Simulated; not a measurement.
**The series with 14 electrons, Cs⁴¹⁺ to Mt⁹⁵⁺**

The task here is to estimate one member of a computed series from the others.

The numbers are computed with a radial shooting solver on a logarithmic mesh, Libxc functionals (scalar-relativistic Kohn-Sham, PBE, spin-unpolarised, spherical densities, finite nucleus), except any that are marked as measured or tabulated.

**The atom as given**

| Quantity | Value |
| --- | --- |
| electrons | 14 |
| ions | Cs⁴¹⁺, Ce⁴⁴⁺, Pm⁴⁷⁺, Gd⁵⁰⁺, Ho⁵³⁺, Yb⁵⁶⁺, Ta⁵⁹⁺, Os⁶²⁺, Au⁶⁵⁺, Pb⁶⁸⁺, At⁷¹⁺, Ra⁷⁴⁺, Pa⁷⁷⁺, Pu⁸⁰⁺, Bk⁸³⁺, Fm⁸⁶⁺, Lr⁸⁹⁺, Sg⁹²⁺, Mt⁹⁵⁺ |
| configuration | NIST ground configuration of each |

The first run:

Input:

```text
Z 55
configuration [Ne] 3s2 3p2 4s0 3d0 4p0
relativity scalar-relativistic
functional pbe,pbe
spin unpolarised
nucleus finite rms 4.8041 fm
c 137.035999084
```

Among the steps run: Cs⁴¹⁺, [Ne] 3s2 3p2.

One of the session's tables, all rows but one given; the rest of the session is left out.

Radial moments (bohr):

| level | <r> | outermost maximum (interpolated) | 90 % within | nodes |
| --- | --- | --- | --- | --- |
| 1s | 0.02610 | 0.0168 | 0.0470 | 0 |
| 2s | ? | ? | ? | ? |
| 2p | 0.09656 | 0.0756 | 0.157 | 0 |
| 3s | 0.2680 | 0.254 | 0.389 | 2 |
| 3p | 0.2599 | 0.245 | 0.384 | 1 |
| 3d | 0.2289 | 0.194 | 0.348 | 0 |
| 4s | 0.4996 | 0.505 | 0.702 | 3 |
| 4p | 0.4975 | 0.503 | 0.707 | 2 |

Estimate the missing values for 2s.

**Answer.** <r>: 0.1105; outermost maximum (interpolated): 0.0942; 90 % within: 0.170; nodes: 1. In the column «<r>» it lies between 2p (0.09656) and 3d (0.2289).

Cost: 19 timed runs behind this took 0.06 to 0.07 s of wall time each (median 0.06 s), on one thread (processor not recorded).
